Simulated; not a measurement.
# Ta2O5: switching between distorted minima

Aim: for Ta2O5, relax along both signs of a mode and join the ends by a band.

Computed with an electronic-structure code (DFT r2SCAN, scalar-relativistic, plane waves, PAW, unless a step's input says otherwise).

1 further run of the same task is left out (set aside as unsound or not needed). Runs told in other sessions of the task aren't counted.

## Step 1: The system as given

Symmetry: I4/mmm, No. 139, tetragonal system. Conventional cell: a = 5.247 Å, b = 5.247 Å, c = 9.551 Å, α = 90.00°, β = 90.00°, γ = 90.00°. Ta (site symmetry 4mm) has 5 O at 1.88 to 1.92 Å in its first shell of neighbours. Around O (site symmetry 4/mmm) lie 2 Ta at 1.88 Å. Around O (site symmetry 2/m) lie 2 Ta at 1.92 Å.

Coordinates:

```cif
data_structure
_symmetry_space_group_name_H-M 'P 1'
_symmetry_Int_Tables_number 1
_cell_length_a 6.0476
_cell_length_b 6.0476
_cell_length_c 6.0476
_cell_angle_alpha 128.580
_cell_angle_beta 128.580
_cell_angle_gamma 75.688
_cell_volume 131.49
loop_
_atom_site_label
_atom_site_type_symbol
_atom_site_fract_x
_atom_site_fract_y
_atom_site_fract_z
_atom_site_occupancy
Ta1 Ta 0.19725 0.19725 0.00000 1
Ta2 Ta 0.80275 0.80275 0.00000 1
O1 O 0.00000 0.00000 0.00000 1
O2 O 0.50000 0.00000 0.00000 1
O3 O 0.00000 0.50000 0.00000 1
O4 O 0.00000 0.00000 0.50000 1
O5 O 0.50000 0.50000 0.50000 1
```

It goes back to an entry of the Materials Project, which need not be the stable form.

This cell was relaxed beforehand with the same method: volume 18.78 Å³/atom, gap on the mesh 2.15 eV.

## Step 2: The reference cell

Reference values: F = -22738.9440 eV; pressure 0.00 GPa; largest force 0.005 eV/Å; gap on the mesh 2.15 eV. It was computed beforehand with the settings of the runs below.

## Step 3: Relaxing from the mode frozen in at +0.15 Å

input.yaml reads:

```yaml
crystal:
  lattice:
    - [-2.6235558931, 2.6235558931, 4.7757106043]
    - [2.6235558931, -2.6235558931, 4.7757106043]
    - [2.6235558931, 2.6235558931, -4.7757106043]
  atoms:
    - { symbol: Ta, position: [0.1972472311, 0.1972472311, 0.0] }
    - { symbol: Ta, position: [0.8027527689, 0.8027527689, 0.0] }
    - { symbol: O, position: [0.0, 0.0, 0.0] }
    - { symbol: O, position: [0.4929910488, -0.0221226395, 0.0] }
    - { symbol: O, position: [-0.0221226395, 0.4929910488, 0.0] }
    - { symbol: O, position: [0.0221226395, 0.0221226395, 0.5151136883] }
    - { symbol: O, position: [0.5070089512, 0.5070089512, 0.4848863117] }
basis:
  ecutwfc: 500
kpoints:
  mp_grid: { grid: [8, 8, 8] }
hamiltonian:
  xc: r2scan
scf:
  occupations: { method: gaussian, width: 0.05 }
output:
  forces: true
  stress: true
  eigenvalues: true
  write_density: true
  write_potential: true
  elf: true
  volumetric_format: npy
relax:
  adjacent_minimum: "off"
  f_tol: 0.01
  max_steps: 60
```

On the command line:

```
$ dft run input.yaml --threads 2 --pin off --max-ram 5120MiB --backend cpu --events-out ev --progress --plain --runs-dir out
```

The log of the run:

```text
Warning: output.stress: scf.convergence.dr2_threshold = 1e-7 eV (the SCF's general default) is looser than the 7e-10 eV advised for a printed stress (1e-10 eV for each atom of the cell: 7). What an SCF threshold leaves in a stress goes as its square root, and in the free energy as the threshold itself, and one threshold admits the most on a small cell: of the crystals measured, under no hybrid functional and no lock of the moments, on runs that ended without the residual-converged pass, on stresses that held no estimate of that error, the worst erred by over 100 MPa in a component at 1e-7 eV an atom and by under 5 at 1e-10. Every solve of this run answers to scf.convergence.dr2_threshold, and the tensor of one is reported: a single SCF on the reported geometry and on this run's grids (its basis.xc_grid and basis.ecutrho_ratio typed), with scf.convergence.dr2_threshold at 7e-10 eV or tighter, prints it and tightens no other solve. Else set scf.convergence.dr2_threshold to 7e-10 eV or tighter. The threshold is an SCF's pass mark: one that does not reach it within its budget of iterations ends unconverged, or closes short of it on a stop that the run arms, and scf.convergence.dr2_threshold's page says what that costs each kind of run
Warning: RAYON_NUM_THREADS=2 ignored (pool sized by the plan → 2); use --threads N
Engine: dft, x86_64-unknown-linux-gnu
Pseudopotentials: kind: paw
Pseudopotential: Ta, paw, valence charge 13, recommended cutoff 500 eV (meta_gga), Ta.paw
Pseudopotential: O, paw, valence charge 6, recommended cutoff 500 eV (meta_gga), O.paw
Functional definition: r2SCAN
  parameter k0 = 0.174
  parameter k1 = 0.065
  parameter a1 = 4.9479
  exchange = r2scan_x(k0 = k0, k1 = k1, a1 = a1)
  correlation = r2scan_c
Crystal: 7 atoms, lattice volume = 131.486 Å³
Basis set: ecut = 500 eV, 3321 PW (Γ), exchange–correlation on 180×180×180 points (64 copies of the dense FFT grid, shifted against one another)
Bands: 35, of which v1, the nominal top of the filled ones, is band 28 counted from 1 (27 counted from 0)
Symmetry: 8 space group operations
Space group: I-42m (ITA 121), of the structure as read, at distance tolerance 5.1e-5 Å
k-points: 59 of 512 (time reversal used)
Non-local potential: Ta, projectors of the file, l = 0: 3, l = 1: 2, l = 2: 2, l = 3: 1
Non-local potential: O, projectors of the file, l = 0: 2, l = 1: 2, l = 2: 1
PAW form: soft (Blöchl's): semilocal exchange-correlation on the pseudo side does not see the compensation charge
PAW frozen core: Ta, regenerated for the run's functional (the file was generated under x = pbe(κ = 0.804, μ = 0.2195149727645171), c = pbe(β = 0.06672455060314922))
PAW frozen core: O, regenerated for the run's functional (the file was generated under x = pbe(κ = 0.804, μ = 0.2195149727645171), c = pbe(β = 0.06672455060314922))
PAW one-centre angular grid: Ta, 590 points (default); XC on 160 Gauss nodes
PAW one-centre angular grid: O, 302 points (default); XC on 160 Gauss nodes
Initial density: superposition of atomic densities (neutral atoms: chi_scale 0, normalization atom), corrected by the library's trained network
Initial wavefunctions: pseudopotential atomic-orbital guess
Functional: x = r2scan, c = r2scan; τ floored in thin density (d = 2e-4 eV/Å³)
SCF iter   1: F=—  HF=-22738.944109 eV  |F-HF|=—  |Δ(HF+E_count)|=         —  Δρ=9.61e-3  dr2=1.29e-1  dr2_τ=4.68e-1  ethr=1.77e-3  ⟨swp⟩=6.0  Hψ=8488  notcnv=0
preconditioner: auto → Resta (q_TF=auto, 2.367 Å⁻¹)  ε∞=3.8  [insulator: Δε(μ)=2.439 eV  Ē_g=12.198 eV  σ=0.050 eV  W_gap=1.00  n_scr=30 (ndim 8)  ℏωp=20.5 eV  f_vac=0.308  D(μ)=0.00/eV (n_scr^D=0)  ε∞_Penn≈3.8]
SCF iter   2: F=—  HF=-22739.020023 eV  |F-HF|=—  |Δ(HF+E_count)|=   7.59e-2  Δρ=5.17e-3  dr2=1.23e-2  dr2_τ=7.60e-3  ethr=2.31e-4  ⟨swp⟩=2.2  Hψ=4018  notcnv=0  defer=125
SCF iter   3: F=—  HF=-22739.022684 eV  |F-HF|=—  |Δ(HF+E_count)|=   2.66e-3  Δρ=2.40e-3  dr2=4.51e-3  dr2_τ=4.49e-4  ethr=2.20e-5  ⟨swp⟩=2.1  Hψ=3126  notcnv=0  defer=125
SCF iter   4: F=—  HF=-22739.023734 eV  |F-HF|=—  |Δ(HF+E_count)|=   1.05e-3  Δρ=2.97e-4  dr2=1.64e-4  dr2_τ=8.61e-6  ethr=8.06e-6  ⟨swp⟩=2.2  Hψ=3184  notcnv=0  defer=125
SCF iter   5: F=—  HF=-22739.024036 eV  |F-HF|=—  |Δ(HF+E_count)|=   3.02e-4  Δρ=1.58e-4  dr2=4.54e-5  dr2_τ=2.66e-6  ethr=2.93e-7  ⟨swp⟩=2.4  Hψ=3465  notcnv=0  defer=125
SCF iter   6: F=—  HF=-22739.024061 eV  |F-HF|=—  |Δ(HF+E_count)|=   2.50e-5  Δρ=1.09e-4  dr2=1.43e-5  dr2_τ=1.66e-6  ethr=8.10e-8  ⟨swp⟩=2.0  Hψ=2995  notcnv=0  defer=125
SCF iter   7: F=-22739.024062 eV  HF=-22739.024062 eV  |F-HF|=4.40e-7  |Δ(HF+E_count)|=   7.93e-7  Δρ=2.68e-5  dr2=1.28e-6  dr2_τ=8.51e-8  ethr=4.46e-9  ⟨swp⟩=14.1  Hψ=17056  notcnv=0
SCF 1 converged in 7 iterations: F = -22739.024062 eV  dr2 = 1.28e-6
relax step   1: F+E_penalty+E_count = -22739.02406224 eV  Δ(F+E_penalty+E_count) = +0.000e0 eV  max|allowed force component| = 3.080e-1 eV/Å  Δτ_max = 0.0000 Å  (7 SCF iters, dr2 threshold 2.50e-6 eV, accepted)
Initial density: handed on by an earlier stage of this run
Initial wavefunctions: those handed on with the density
iter 1 solved again at ethr=9.84e-6 eV; its pass at ethr=3.10e-3 eV (dr2=5.51e-3 eV) is discarded
SCF iter   1: F=—  HF=-22739.056704 eV  |F-HF|=—  |Δ(HF+E_count)|=         —  Δρ=2.71e-3  dr2=6.06e-3  dr2_τ=1.92e-1  ethr=9.84e-6  ⟨swp⟩=2.0  Hψ=6953  notcnv=0  defer=128
preconditioner: auto → Resta (q_TF=auto, 2.367 Å⁻¹)  ε∞=3.9  [insulator: Δε(μ)=2.316 eV  Ē_g=12.005 eV  σ=0.050 eV  W_gap=1.00  n_scr=30 (ndim 8)  ℏωp=20.5 eV  f_vac=0.309  D(μ)=0.00/eV (n_scr^D=0)  ε∞_Penn≈3.9]
SCF iter   2: F=—  HF=-22739.058551 eV  |F-HF|=—  |Δ(HF+E_count)|=   1.85e-3  Δρ=1.54e-3  dr2=2.51e-3  dr2_τ=1.51e-4  ethr=9.84e-6  ⟨swp⟩=2.0  Hψ=3722  notcnv=0  defer=128
SCF iter   3: F=—  HF=-22739.058237 eV  |F-HF|=—  |Δ(HF+E_count)|=   3.14e-4  Δρ=6.73e-4  dr2=3.39e-4  dr2_τ=7.21e-5  ethr=4.48e-6  ⟨swp⟩=2.0  Hψ=3018  notcnv=0  defer=128
SCF iter   4: F=—  HF=-22739.058323 eV  |F-HF|=—  |Δ(HF+E_count)|=   8.64e-5  Δρ=2.88e-4  dr2=5.93e-5  dr2_τ=7.01e-6  ethr=6.05e-7  ⟨swp⟩=2.0  Hψ=2837  notcnv=0  defer=128
SCF iter   5: F=—  HF=-22739.058362 eV  |F-HF|=—  |Δ(HF+E_count)|=   3.85e-5  Δρ=1.71e-4  dr2=2.28e-5  dr2_τ=2.17e-6  ethr=1.06e-7  ⟨swp⟩=2.2  Hψ=2656  notcnv=0  defer=128
SCF iter   6: F=-22739.058384 eV  HF=-22739.058384 eV  |F-HF|=2.26e-7  |Δ(HF+E_count)|=   2.20e-5  Δρ=4.62e-5  dr2=1.59e-6  dr2_τ=1.44e-7  ethr=1.06e-8  ⟨swp⟩=15.0  Hψ=17981  notcnv=0
SCF 2 converged in 6 iterations: F = -22739.058384 eV  dr2 = 1.59e-6
relax step   2: F+E_penalty+E_count = -22739.05838405 eV  Δ(F+E_penalty+E_count) = -3.432e-2 eV  max|allowed force component| = 2.083e-1 eV/Å  Δτ_max = 0.0329 Å  (6 SCF iters, dr2 threshold 5.93e-6 eV, accepted)
iter 1 solved again at ethr=5.68e-4 eV; its pass at ethr=3.10e-3 eV (dr2=3.18e-1 eV) is discarded
SCF iter   1: F=—  HF=-22739.123582 eV  |F-HF|=—  |Δ(HF+E_count)|=         —  Δρ=1.56e-2  dr2=3.20e-1  dr2_τ=6.25e0  ethr=5.68e-4  ⟨swp⟩=1.0  Hψ=9049  notcnv=0  defer=100
preconditioner: auto → Resta (q_TF=auto, 2.367 Å⁻¹)  ε∞=4.1  [insulator: Δε(μ)=2.829 eV  Ē_g=11.707 eV  σ=0.050 eV  W_gap=1.00  n_scr=30 (ndim 8)  ℏωp=20.5 eV  f_vac=0.297  D(μ)=0.00/eV (n_scr^D=0)  ε∞_Penn≈4.1]
SCF iter   2: F=—  HF=-22739.172913 eV  |F-HF|=—  |Δ(HF+E_count)|=   4.93e-2  Δρ=8.09e-3  dr2=6.21e-2  dr2_τ=7.07e-3  ethr=5.68e-4  ⟨swp⟩=3.0  Hψ=3500  notcnv=0  defer=100
SCF iter   3: F=—  HF=-22739.181730 eV  |F-HF|=—  |Δ(HF+E_count)|=   8.82e-3  Δρ=3.27e-3  dr2=1.35e-2  dr2_τ=1.26e-3  ethr=1.11e-4  ⟨swp⟩=2.0  Hψ=3280  notcnv=0  defer=123
SCF iter   4: F=—  HF=-22739.181343 eV  |F-HF|=—  |Δ(HF+E_count)|=   3.87e-4  Δρ=1.26e-3  dr2=2.47e-3  dr2_τ=1.15e-4  ethr=2.41e-5  ⟨swp⟩=2.6  Hψ=3224  notcnv=0  defer=123
SCF iter   5: F=—  HF=-22739.182065 eV  |F-HF|=—  |Δ(HF+E_count)|=   7.22e-4  Δρ=6.64e-4  dr2=5.94e-4  dr2_τ=2.84e-5  ethr=4.42e-6  ⟨swp⟩=2.8  Hψ=3165  notcnv=0  defer=131
SCF iter   6: F=—  HF=-22739.182362 eV  |F-HF|=—  |Δ(HF+E_count)|=   2.97e-4  Δρ=1.09e-4  dr2=3.47e-5  dr2_τ=9.10e-7  ethr=1.06e-6  ⟨swp⟩=2.1  Hψ=2702  notcnv=0  defer=129
SCF iter   7: F=-22739.182407 eV  HF=-22739.182405 eV  |F-HF|=2.51e-6  |Δ(HF+E_count)|=   4.28e-5  Δρ=3.80e-5  dr2=2.40e-6  dr2_τ=1.75e-7  ethr=4.84e-9  ⟨swp⟩=15.0  Hψ=18512  notcnv=0
SCF 3 converged in 7 iterations: F = -22739.182407 eV  dr2 = 2.40e-6
relax step   3: F+E_penalty+E_count = -22739.18240739 eV  Δ(F+E_penalty+E_count) = -1.240e-1 eV  max|allowed force component| = 4.072e-1 eV/Å  Δτ_max = 0.1952 Å  (7 SCF iters, dr2 threshold 2.71e-6 eV, accepted)
[... 8 lines left out ...]
relax step   4: F+E_penalty+E_count = -22739.21288420 eV  Δ(F+E_penalty+E_count) = -3.048e-2 eV  max|allowed force component| = 4.594e-1 eV/Å  Δτ_max = 0.0264 Å  (6 SCF iters, dr2 threshold 7.58e-5 eV, accepted)
[... 6 lines left out ...]
relax step   5: F+E_penalty+E_count = -22739.21831855 eV  Δ(F+E_penalty+E_count) = -5.434e-3 eV  max|allowed force component| = 9.290e-2 eV/Å  Δτ_max = 0.0073 Å  (4 SCF iters, dr2 threshold 1.00e-4 eV, accepted)
[... 7 lines left out ...]
relax step   6: F+E_penalty+E_count = -22739.21854909 eV  Δ(F+E_penalty+E_count) = -2.305e-4 eV  max|allowed force component| = 1.219e-3 eV/Å  Δτ_max = 0.0022 Å  (5 SCF iters, dr2 threshold 5.39e-7 eV, accepted)
iter 1 solved again at ethr=4.98e-10 eV; its pass at ethr=3.10e-3 eV (dr2=2.79e-7 eV) is discarded
SCF iter   1: F=—  HF=-22739.218549 eV  |F-HF|=—  |Δ(HF+E_count)|=         —  Δρ=1.37e-5  dr2=2.79e-7  dr2_τ=2.14e-8  ethr=4.98e-10  ⟨swp⟩=1.0  Hψ=5546  notcnv=0
preconditioner: auto → Resta (q_TF=auto, 2.367 Å⁻¹)  ε∞=4.0  [insulator: Δε(μ)=2.784 eV  Ē_g=11.855 eV  σ=0.050 eV  W_gap=1.00  n_scr=30 (ndim 8)  ℏωp=20.5 eV  f_vac=0.295  D(μ)=0.00/eV (n_scr^D=0)  ε∞_Penn≈4.0]
SCF iter   2: F=—  HF=-22739.218549 eV  |F-HF|=—  |Δ(HF+E_count)|=   8.38e-8  Δρ=7.59e-6  dr2=1.05e-7  dr2_τ=6.60e-9  ethr=4.98e-10  ⟨swp⟩=2.0  Hψ=2644  notcnv=0
SCF iter   3: F=-22739.218549 eV  HF=-22739.218549 eV  |F-HF|=3.00e-8  |Δ(HF+E_count)|=   7.89e-8  Δρ=4.31e-6  dr2=4.36e-8  dr2_τ=2.72e-9  ethr=1.79e-10  ⟨swp⟩=9.1  Hψ=12622  notcnv=0
SCF 7 converged in 3 iterations: F = -22739.218549 eV  dr2 = 4.36e-8
relax step   7: F+E_penalty+E_count = -22739.21854916 eV  Δ(F+E_penalty+E_count) = -7.860e-8 eV  max|allowed force component| = 1.311e-3 eV/Å  Δτ_max = 0.0000 Å  (3 SCF iters, accepted)
iter 1 solved again at ethr=7.81e-11 eV; its pass at ethr=3.10e-3 eV (dr2=4.37e-8 eV) is discarded
SCF iter   1: F=—  HF=-22739.218549 eV  |F-HF|=—  |Δ(HF+E_count)|=         —  Δρ=4.31e-6  dr2=4.36e-8  dr2_τ=2.72e-9  ethr=7.81e-11  ⟨swp⟩=1.0  Hψ=8001  notcnv=0
SCF iter   2: F=-22739.218549 eV  HF=-22739.218549 eV  |F-HF|=2.26e-8  |Δ(HF+E_count)|=   1.78e-8  Δρ=2.65e-6  dr2=1.94e-8  dr2_τ=7.57e-10  ethr=7.79e-11  ⟨swp⟩=8.2  Hψ=11653  notcnv=0
SCF 8 converged in 2 iterations: F = -22739.218549 eV  dr2 = 1.94e-8
SCF converged after 2 iterations
Free energy (F): -22739.218549 eV
Harris-Foulkes:  -22739.218549 eV  (|F-HF|=2.26e-8)
Internal energy: -22739.218549 eV  (E = F + TS)
E sigma→0 (E₀):  -22739.218549 eV
Fermi energy:    4.671646 eV
--- Per-component energies (eV) ---
  E_band       = -788.991083
  E_kinetic    = 1598.023503
  E_local      = -5510.049294  (includes V_loc(G=0)·N_el)
  E_nonlocal   = 265.982593
  E_hartree    = 2094.988549
  E_xc         = -769.473444
  E_vxc        = -964.525209  (∫ρ·V_xc dr)
  E_paw        = -17645.802833  (= ΣΔE_a)
  E_vpaw       = -425.593874  (= ΣTr[D̂ρ^β])
  E_aug_tail   = 0.005288  (compensation charges beyond the density's cutoff)
  E_vtau       = 57.184290  (kinetic-family band-sum trace: ∫τ·v_τ [+ j·A + Jᵃ·Aᵃ] dr)
  E_ewald      = -2771.220646
  E_core_change = -1.672265  (= ΣΔE_core)
  E_smearing   = -0.000000  (= −TS)
  E_closure    = -0.000000  (closes the sum)
  Σ components = -22739.218549   (vs F -22739.218549, Δ=0.00e0)
--- Forces (eV/Å), atoms counted from 1 ---
  atom   1  Ta     0.00000000     0.00000000     0.00134535
  atom   2  Ta     0.00000000     0.00000000    -0.00134535
  atom   3  O      0.00000000     0.00000000    -0.00000000
  atom   4  O     -0.00056368     0.00056368     0.00036473
  atom   5  O      0.00056368    -0.00056368     0.00036473
  atom   6  O      0.00056368     0.00056368    -0.00036473
  atom   7  O     -0.00056368    -0.00056368    -0.00036473
  max |Σ_I F_I| component: 8.54e-17 eV/Å
--- Stress (GPa, compression-positive) ---
       -8.217604       0.000000       0.000000
        0.000000      -8.217604      -0.000000
        0.000000      -0.000000      -4.640514
  P = ⅓ Tr σ = -7.0252 GPa (-70.252 kbar)
--- Band table (eV; the first three rows and the last of 59) ---
  k-point 0: bands = ["-66.3757", "-66.3731", "-32.4178", "-32.3266", "-32.2933", "-32.2933", "-32.1388", "-32.1388", "-15.4858", "-14.8015", "-14.6064", "-13.8728", "-13.8728", "-2.1556", "-2.1515", "-1.6142", "-1.2600", "-0.7661", "-0.7661", "0.3971", "0.3971", "0.4796", "1.4079", "1.5715", "1.5715", "2.4057", "2.4057", "3.2556", "6.0636", "7.6549", "7.6549", "7.9526", "8.7230", "10.0830", "10.0830"]
  k-point 1: bands = ["-66.3755", "-66.3732", "-32.4180", "-32.3293", "-32.2940", "-32.2779", "-32.1520", "-32.1383", "-15.4399", "-14.7742", "-14.5480", "-14.0231", "-13.8786", "-2.1587", "-2.0391", "-1.6933", "-1.1290", "-0.7314", "-0.4338", "-0.1280", "0.3939", "0.6554", "1.2319", "1.4950", "1.8589", "2.2222", "2.3047", "3.1835", "6.3653", "7.1651", "7.7178", "8.2996", "8.9753", "9.5814", "9.7936"]
  k-point 2: bands = ["-66.3751", "-66.3736", "-32.4179", "-32.3307", "-32.2958", "-32.2634", "-32.1661", "-32.1369", "-15.3606", "-14.7392", "-14.3861", "-14.3127", "-13.8924", "-2.1763", "-1.8461", "-1.7502", "-0.9374", "-0.7283", "-0.4478", "0.2100", "0.3913", "0.6963", "1.0470", "1.2338", "1.8038", "1.9440", "2.2110", "2.9200", "6.9390", "6.9849", "7.9466", "8.8647", "8.9317", "9.2610", "9.5749"]
  k-point 58: bands = ["-66.3752", "-66.3735", "-32.4122", "-32.3327", "-32.2959", "-32.2959", "-32.1362", "-32.1362", "-15.1994", "-15.1318", "-14.5671", "-13.8721", "-13.8721", "-2.4343", "-1.7954", "-1.7255", "-1.2930", "-0.6341", "-0.6341", "0.0527", "0.1218", "0.1218", "1.7497", "1.8169", "1.8169", "2.3099", "2.3099", "3.2796", "6.1789", "7.8992", "7.8992", "9.0144", "9.7869", "9.7869", "9.9238"]
--- Relaxed structure (7 steps of the walk, 7 accepted, 0 SCFs on fresh bases) ---
  F+E_penalty+E_count = -22739.21854916 eV   max|allowed force component| = 1.311e-3 eV/Å
  atoms:
    - { symbol: Ta, position: [0.20055759842683185, 0.20055759842683185, -1.8496407649965296e-19] }
    - { symbol: Ta, position: [0.7994424015731681, 0.7994424015731681, 1.4954206966195379e-19] }
    - { symbol: O, position: [5.949005762050484e-19, 2.1116216879665127e-19, -1.771100341884895e-20] }
    - { symbol: O, position: [0.48339886090176754, -0.05876162954653699, 0.0] }
    - { symbol: O, position: [-0.05876162954653699, 0.48339886090176754, 0.0] }
    - { symbol: O, position: [0.05876162954653702, 0.05876162954653702, 0.5421604904483045] }
    - { symbol: O, position: [0.5166011390982324, 0.5166011390982324, 0.4578395095516954] }
```

Run time: 58 s. Hardware: 2 threads of AMD EPYC 9R45 (Zen 5), shared host; peak memory 1 GiB.

The steps of the relaxation:

| step | E - E(step 1) (eV/cell) | largest force component (eV/Å) |
| --- | --- | --- |
| 1 | 0.0000 | 0.3080 |
| 2 | -0.0343 | 0.2083 |
| 3 | -0.1583 | 0.4072 |
| 4 | -0.1888 | 0.4594 |
| 5 | -0.1943 | 0.0929 |
| 6 | -0.1945 | 0.0012 |
| 7 | -0.1945 | 0.0013 |

Step 1 is the start.

Axes a, b and c in the maps are those of this run's conventional cell (a, b, c = 5.247, 5.247, 9.551 Å).

Density in a lattice plane of the grid's cell (edges 5.25 and 9.55 Å, at 0.000 of the third edge), which holds Ta and O.

Ten even steps from ' ' (0.00 e/Å³) to '@' (7.61 e/Å³):
```
==::                      ::
..                          
++==..                  ..==
==++::                  ::++
++==..                  ..==
..                          
                            
                            
                            
                            
                            
                            
                            
..                          
++==..                  ..==
==++::                  ::++
++==..                  ..==
..                          
==::                      ::
@@**..                  ..**
```
Columns run along the first of these edges and rows up along the second, over one cell in 14 and 20 even steps from the bottom left corner. Atoms in the plane (fractional): Ta at (0.00, 0.20), Ta at (0.00, 0.80), O at (0.00, 0.00).

ELF in the same plane.

Ten even steps from ' ' (0.00) to '@' (0.81):
```
@@@@%%++..          ..++%%@@
--::..                  ..--
##@@++                  ++@@
  **##..              ..##**
%%@@==....          ....==@@
++--..::..          ..::..--
    ..::..          ..::..  
    ....              ....  
                            
                            
                            
    ....              ....  
    ..::..          ..::..  
++--..::..          ..::..--
%%@@==....          ....==@@
  **##..              ..##**
##@@++                  ++@@
----..                  ..::
@@@@%%++..          ..==%%@@
::%%@@##::          ::##@@%%
```
Columns run along the first of these edges and rows up along the second, over one cell in 14 and 20 even steps from the bottom left corner. Atoms in the plane (fractional): Ta at (0.00, 0.20), Ta at (0.00, 0.80), O at (0.00, 0.00).

Both are smooth fields of the valence electrons: close to the nuclei they are not physical.

The highest ELF values outside the cores: 0.84 beside O, off the lines to its neighbours, 0.6 Å from O; 0.84 in the shell around O, 0.6 Å from O.

(Continued in part 2 of 2.)
